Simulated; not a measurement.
# YRh: biaxial against axial strain and further scans, part 2 of 2

Aim: for YRh, strain the cell in the xy plane and along z independently and map the energy as every Y atom is pushed off its site.

DFT LDA, scalar-relativistic, plane waves, PAW. Earlier steps stand in the parts before.

### Step 9. At p = 0.000, q = 0.030

Input file input.yaml:

```yaml
crystal:
  lattice:
    - [3.407, 0.0, 0.0]
    - [0.0, 3.407, 0.0]
    - [0.0, 0.0, 3.50921]
  atoms:
    - { symbol: "Y", position: [0.5, 0.5, 0.5] }
    - { symbol: Rh, position: [0.0, 0.0, 0.0] }
basis:
  ecutwfc: 420
kpoints:
  mp_grid: { grid: [14, 14, 14] }
hamiltonian:
  xc: lda
scf:
  occupations: { method: gaussian, width: 0.15 }
output:
  forces: true
  stress: true
  eigenvalues: true
```

Launch:

```
dft run input.yaml --threads 1 --pin off --max-ram 1228MiB --backend cpu --events-out ev --progress --plain --runs-dir out
```

The log of the run, shortened:

```text
[...]
SCF converged after 6 iterations
Free energy (F): -10025.770083 eV
[...]
E sigma→0 (E₀):  -10025.763907 eV
Entropy (-TS):   -0.012353 eV (-6.177 meV/atom)
Fermi energy:    14.742151 eV
[...]
--- Forces (eV/Å), atoms counted from 1 ---
  atom   1  Y      0.00000000    -0.00000000    -0.00000000
  atom   2  Rh    -0.00000000     0.00000000     0.00000000
[...]
--- Stress (GPa, compression-positive) ---
       -8.491096      -0.000000       0.000000
       -0.000000      -8.491096      -0.000000
        0.000000      -0.000000      -9.494852
  P = ⅓ Tr σ = -8.8257 GPa (-88.257 kbar)
--- Band table (eV; the first three rows and the last of 288) ---
  k-point 0: bands = ["-63.0057", "-30.9746", "-30.9708", "-30.9708", "-27.2866", "-7.1700", "-7.1396", "-7.1396", "8.9665", "11.0338", "11.0684", "13.1515", "13.1515", "13.2893", "16.8021", "17.0750", "20.5263", "20.5263"]
[...]
```

Run time: 12 s. Hardware: 1 thread of an x86-64 CPU, shared host; peak memory 0.5 GiB.

### Step 10. p = 0.030, q = -0.030

Changes to input.yaml since step 9:

```diff
@@ -2,5 +2,5 @@
   lattice:
-    - [3.407, 0.0, 0.0]
-    - [0.0, 3.407, 0.0]
-    - [0.0, 0.0, 3.50921]
+    - [3.50921, 0.0, 0.0]
+    - [0.0, 3.50921, 0.0]
+    - [0.0, 0.0, 3.30479]
   atoms:
```

Launch:

```
dft run input.yaml --threads 1 --pin off --max-ram 1228MiB --backend cpu --events-out ev --progress --plain --runs-dir out
```

The log of the run, shortened:

```text
Warning: RAYON_NUM_THREADS=1 ignored (pool sized by the plan → 1); use --threads N
[...]
[... 4 set-up lines as earlier in the session ...]
[...]
Crystal: 2 atoms, lattice volume = 40.697 Å³
Basis set: ecut = 420 eV, 783 PW (Γ)
Bands: 18, of which v1, the nominal top of the filled ones, is band 14 counted from 1 (13 counted from 0)
[... 2 set-up lines as earlier in the session ...]
k-points: 288 of 2744
[...]
SCF iter   1: F=—  HF=-10025.761738 eV  |F-HF|=—  |Δ(HF+E_count)|=         —  Δρ=1.08e-2  dr2=5.53e-2  ethr=1.77e-3  ⟨swp⟩=4.1  Hψ=20838  notcnv=0
[...]
SCF iter   6: F=-10025.756057 eV  HF=-10025.756057 eV  |F-HF|=6.84e-9  |Δ(HF+E_count)|=   7.88e-8  Δρ=4.90e-6  dr2=1.00e-8  ethr=3.57e-10  ⟨swp⟩=4.9  Hψ=21651  notcnv=0
[...]
SCF converged after 6 iterations
Free energy (F): -10025.756057 eV
[...]
E sigma→0 (E₀):  -10025.750532 eV
Entropy (-TS):   -0.011051 eV (-5.525 meV/atom)
Fermi energy:    14.723874 eV
[...]
--- Forces (eV/Å), atoms counted from 1 ---
  atom   1  Y     -0.00000000     0.00000000     0.00000000
  atom   2  Rh     0.00000000     0.00000000     0.00000000
[...]
--- Stress (GPa, compression-positive) ---
      -10.261215       0.000000       0.000000
        0.000000     -10.261215       0.000000
        0.000000       0.000000      -5.753570
  P = ⅓ Tr σ = -8.7587 GPa (-87.587 kbar)
--- Band table (eV; the first three rows and the last of 288) ---
  k-point 0: bands = ["-62.9736", "-30.9481", "-30.9481", "-30.9224", "-27.2862", "-7.1672", "-7.1672", "-7.0945", "8.9826", "11.0329", "11.1095", "13.0236", "13.3400", "13.3400", "16.6314", "17.2259", "20.4984", "20.6006"]
[...]
```

Run time: 11 s. Hardware: 1 thread of an x86-64 CPU, shared host; peak memory 0.5 GiB.

### Step 11. p = 0.030, q = 0.000

Changes to input.yaml since step 10:

```diff
@@ -4,3 +4,3 @@
     - [0.0, 3.50921, 0.0]
-    - [0.0, 0.0, 3.30479]
+    - [0.0, 0.0, 3.407]
   atoms:
```

Launch:

```
dft run input.yaml --threads 1 --pin off --max-ram 1228MiB --backend cpu --events-out ev --progress --plain --runs-dir out
```

The log of the run, shortened:

```text
[...]
SCF converged after 6 iterations
Free energy (F): -10025.692067 eV
[...]
E sigma→0 (E₀):  -10025.685083 eV
Entropy (-TS):   -0.013968 eV (-6.984 meV/atom)
Fermi energy:    14.195442 eV
[...]
--- Forces (eV/Å), atoms counted from 1 ---
  atom   1  Y     -0.00000000    -0.00000000     0.00000000
  atom   2  Rh     0.00000000     0.00000000     0.00000000
[...]
--- Stress (GPa, compression-positive) ---
      -11.820568       0.000000       0.000000
        0.000000     -11.820568       0.000000
        0.000000       0.000000     -10.340700
  P = ⅓ Tr σ = -11.3273 GPa (-113.273 kbar)
--- Band table (eV; the first three rows and the last of 288) ---
  k-point 0: bands = ["-63.4795", "-31.4456", "-31.4456", "-31.4398", "-27.8904", "-7.7691", "-7.7691", "-7.7400", "8.5249", "10.6666", "10.6989", "12.6399", "12.7815", "12.7815", "16.2273", "16.5046", "19.8165", "19.8627"]
[...]
```

Run time: 12 s. Hardware: 1 thread of an x86-64 CPU, shared host; peak memory 0.48 GiB.

### Step 12. All points together

Energy above the undisturbed cell in meV/atom; points alike by symmetry are filled in, and a dash was not computed:

```
 p \ q  -0.030  -0.015  0.000  0.015  0.030
-0.030    -4.8       –  -16.9      –   -9.9
-0.015       –       –      –      –      –
 0.000   -14.2       –    0.0      –   28.4
 0.015       –       –      –      –      –
 0.030    35.4       –   67.4      –      –
```

Pressure in GPa:

```
 p \ q  -0.030  -0.015  0.000  0.015  0.030
-0.030     6.0       –    1.4      –   -2.5
-0.015       –       –      –      –      –
 0.000    -2.5       –   -5.9      –   -8.8
 0.015       –       –      –      –      –
 0.030    -8.8       –  -11.3      –      –
```

### Step 13. The scan: shifting one sublattice

Every Y atom is moved by x along the Cartesian unit vector (0.000, 0.000, 1.000); the cell and all other atoms stay fixed. Forces below are components along that vector, summed over the moved atoms.

### Step 14. At x = -0.500 Å

Changes to input.yaml since step 11:

```diff
@@ -2,7 +2,7 @@
   lattice:
-    - [3.50921, 0.0, 0.0]
-    - [0.0, 3.50921, 0.0]
+    - [3.407, 0.0, 0.0]
+    - [0.0, 3.407, 0.0]
     - [0.0, 0.0, 3.407]
   atoms:
-    - { symbol: "Y", position: [0.5, 0.5, 0.5] }
+    - { symbol: "Y", position: [0.5, 0.5, 0.3532433226] }
     - { symbol: Rh, position: [0.0, 0.0, 0.0] }
```

Launch:

```
dft run input.yaml --threads 1 --pin off --max-ram 1228MiB --backend cpu --events-out ev --progress --plain --runs-dir out
```

The log of the run, shortened:

```text
Warning: RAYON_NUM_THREADS=1 ignored (pool sized by the plan → 1); use --threads N
[...]
[... 4 set-up lines as earlier in the session ...]
[...]
Crystal: 2 atoms, lattice volume = 39.547 Å³
Basis set: ecut = 420 eV, 751 PW (Γ)
Bands: 18, of which v1, the nominal top of the filled ones, is band 14 counted from 1 (13 counted from 0)
Symmetry: 8 space group operations
Space group: P4mm (ITA 99), of the structure as read, at distance tolerance 3.4e-5 Å
k-points: 288 of 2744 (time reversal used)
[...]
SCF iter   1: F=—  HF=-10025.437284 eV  |F-HF|=—  |Δ(HF+E_count)|=         —  Δρ=1.04e-2  dr2=4.48e-2  ethr=1.77e-3  ⟨swp⟩=4.1  Hψ=20995  notcnv=0
[...]
SCF iter   6: F=-10025.432497 eV  HF=-10025.432497 eV  |F-HF|=3.28e-8  |Δ(HF+E_count)|=   3.28e-7  Δρ=1.47e-5  dr2=6.94e-8  ethr=3.57e-10  ⟨swp⟩=3.0  Hψ=22246  notcnv=0
[...]
SCF converged after 6 iterations
Free energy (F): -10025.432497 eV
[...]
E sigma→0 (E₀):  -10025.426518 eV
Entropy (-TS):   -0.011958 eV (-5.979 meV/atom)
Fermi energy:    15.277283 eV
[...]
--- Forces (eV/Å), atoms counted from 1 ---
  atom   1  Y     -0.00000000     0.00000000     1.57568356
  atom   2  Rh    -0.00000000     0.00000000    -1.57598476
[...]
--- Stress (GPa, compression-positive) ---
        2.591644       0.000000      -0.000000
        0.000000       2.591644       0.000000
       -0.000000       0.000000      -4.138371
  P = ⅓ Tr σ = 0.3483 GPa (3.483 kbar)
--- Band table (eV; the first three rows and the last of 288) ---
  k-point 0: bands = ["-62.5551", "-30.5721", "-30.5721", "-30.5056", "-26.5748", "-6.5154", "-6.4617", "-6.4617", "9.5260", "10.9923", "11.8084", "13.1250", "13.7931", "13.7931", "16.2480", "18.0407", "20.6100", "20.6100"]
[...]
```

Run time: 15 s. Hardware: 1 thread of an x86-64 CPU, shared host; peak memory 0.54 GiB.

### Step 15. x = 0.375 Å

Changes to input.yaml since step 14:

```diff
@@ -6,3 +6,3 @@
   atoms:
-    - { symbol: "Y", position: [0.5, 0.5, 0.3532433226] }
+    - { symbol: "Y", position: [0.5, 0.5, 0.6100675081] }
     - { symbol: Rh, position: [0.0, 0.0, 0.0] }
```

Launch:

```
dft run input.yaml --threads 1 --pin off --max-ram 1228MiB --backend cpu --events-out ev --progress --plain --runs-dir out
```

The log of the run, shortened:

```text
Warning: RAYON_NUM_THREADS=1 ignored (pool sized by the plan → 1); use --threads N
[...]
[... 4 set-up lines as earlier in the session ...]
[...]
Crystal: 2 atoms, lattice volume = 39.547 Å³
Basis set: ecut = 420 eV, 751 PW (Γ)
Bands: 18, of which v1, the nominal top of the filled ones, is band 14 counted from 1 (13 counted from 0)
[... 2 set-up lines as earlier in the session ...]
k-points: 288 of 2744 (time reversal used)
[...]
SCF iter   1: F=—  HF=-10025.611876 eV  |F-HF|=—  |Δ(HF+E_count)|=         —  Δρ=1.13e-2  dr2=5.91e-2  ethr=1.77e-3  ⟨swp⟩=4.1  Hψ=20965  notcnv=0
[...]
SCF iter   6: F=-10025.605637 eV  HF=-10025.605637 eV  |F-HF|=3.67e-9  |Δ(HF+E_count)|=   5.56e-7  Δρ=1.47e-5  dr2=4.34e-8  ethr=3.57e-10  ⟨swp⟩=3.0  Hψ=21467  notcnv=0
[...]
SCF converged after 6 iterations
Free energy (F): -10025.605637 eV
[...]
E sigma→0 (E₀):  -10025.598724 eV
Entropy (-TS):   -0.013825 eV (-6.913 meV/atom)
Fermi energy:    15.265058 eV
[...]
--- Forces (eV/Å), atoms counted from 1 ---
  atom   1  Y      0.00000000     0.00000000    -1.18884978
  atom   2  Rh     0.00000000     0.00000000     1.18899197
[...]
--- Stress (GPa, compression-positive) ---
       -0.936492       0.000000      -0.000000
        0.000000      -0.936492       0.000000
        0.000000       0.000000      -4.891304
  P = ⅓ Tr σ = -2.2548 GPa (-22.548 kbar)
--- Band table (eV; the first three rows and the last of 288) ---
  k-point 0: bands = ["-62.5379", "-30.5351", "-30.5351", "-30.4961", "-26.6023", "-6.5125", "-6.4766", "-6.4766", "9.4835", "11.1773", "11.6404", "13.3608", "13.7456", "13.7456", "16.7255", "17.8268", "20.8519", "20.8519"]
[...]
```

Wall time 16 s (1 thread of an x86-64 CPU, shared host); peak memory 0.55 GiB.

### Step 16. At x = -0.250 Å

Changes to input.yaml since step 15:

```diff
@@ -6,3 +6,3 @@
   atoms:
-    - { symbol: "Y", position: [0.5, 0.5, 0.6100675081] }
+    - { symbol: "Y", position: [0.5, 0.5, 0.4266216613] }
     - { symbol: Rh, position: [0.0, 0.0, 0.0] }
```

Launch:

```
dft run input.yaml --threads 1 --pin off --max-ram 1228MiB --backend cpu --events-out ev --progress --plain --runs-dir out
```

The log of the run, shortened:

```text
Warning: RAYON_NUM_THREADS=1 ignored (pool sized by the plan → 1); use --threads N
[...]
[... 4 set-up lines as earlier in the session ...]
[...]
Crystal: 2 atoms, lattice volume = 39.547 Å³
Basis set: ecut = 420 eV, 751 PW (Γ)
Bands: 18, of which v1, the nominal top of the filled ones, is band 14 counted from 1 (13 counted from 0)
[... 2 set-up lines as earlier in the session ...]
k-points: 288 of 2744 (time reversal used)
[...]
SCF iter   1: F=—  HF=-10025.736519 eV  |F-HF|=—  |Δ(HF+E_count)|=         —  Δρ=1.18e-2  dr2=6.73e-2  ethr=1.77e-3  ⟨swp⟩=4.1  Hψ=20984  notcnv=0
[...]
the search or the solves at the SCF's close seem to have found levels that the self-consistency loop had missed (the run counts 1). By its estimate they hold under 1e-12 electrons; where the run keeps them, the occupations were computed again with them
[...]
SCF converged after 6 iterations
Free energy (F): -10025.729349 eV
[...]
E sigma→0 (E₀):  -10025.721612 eV
Entropy (-TS):   -0.015475 eV (-7.738 meV/atom)
Fermi energy:    15.277841 eV
[...]
--- Forces (eV/Å), atoms counted from 1 ---
  atom   1  Y      0.00000000     0.00000000     0.78892415
  atom   2  Rh    -0.00000000     0.00000000    -0.78897027
[...]
--- Stress (GPa, compression-positive) ---
       -3.657241       0.000000       0.000000
        0.000000      -3.657241       0.000000
       -0.000000       0.000000      -5.409902
  P = ⅓ Tr σ = -4.2415 GPa (-42.415 kbar)
--- Band table (eV; the first three rows and the last of 288) ---
  k-point 0: bands = ["-62.5278", "-30.5097", "-30.5097", "-30.4925", "-26.6336", "-6.5164", "-6.4988", "-6.4988", "9.4515", "11.3139", "11.5206", "13.5307", "13.7039", "13.7039", "17.1384", "17.6674", "21.0597", "21.0597"]
[...]
```

It took 24 s on 1 thread of an x86-64 CPU, shared host; peak memory 0.54 GiB.

### Step 17. The scan collected

All points in order; energies are free energies above the reference cell:

```csv
x (Å),ΔE (meV/cell),force on the moved atoms (eV/Å),pressure (GPa)
-0.500,394.3,1.576,0.3
-0.250,97.5,0.789,-4.2
0.000,0.0,0.000,-5.9
0.375,221.2,-1.189,-2.3
```

### Step 18. Outcome

This closing draws on all 2 parts.

| quantity | value |
| --- | --- |
| highest point (biaxial against axial strain) | 67.4 meV/atom at (p, q) = (0.030, 0.000) |
| lowest point away from the origin (biaxial against axial strain) | -16.9 meV/atom at (-0.030, 0.000) |
| force constant along x, from the points at -0.250, 0 and 0.375 Å (shifting one sublattice) | 3.16 eV/Å² |

In words: Biaxial against axial strain: of the points run, the lowest is (-0.030, 0.000), 16.9 meV/atom below the undisturbed cell, which was taken as given and not relaxed at this level. Shifting one sublattice: near the site the force constant is 3.16 eV/Å². The step of 0.38 Å is wide, so anharmonic terms mix in. No sampled point lies below the undisturbed cell.
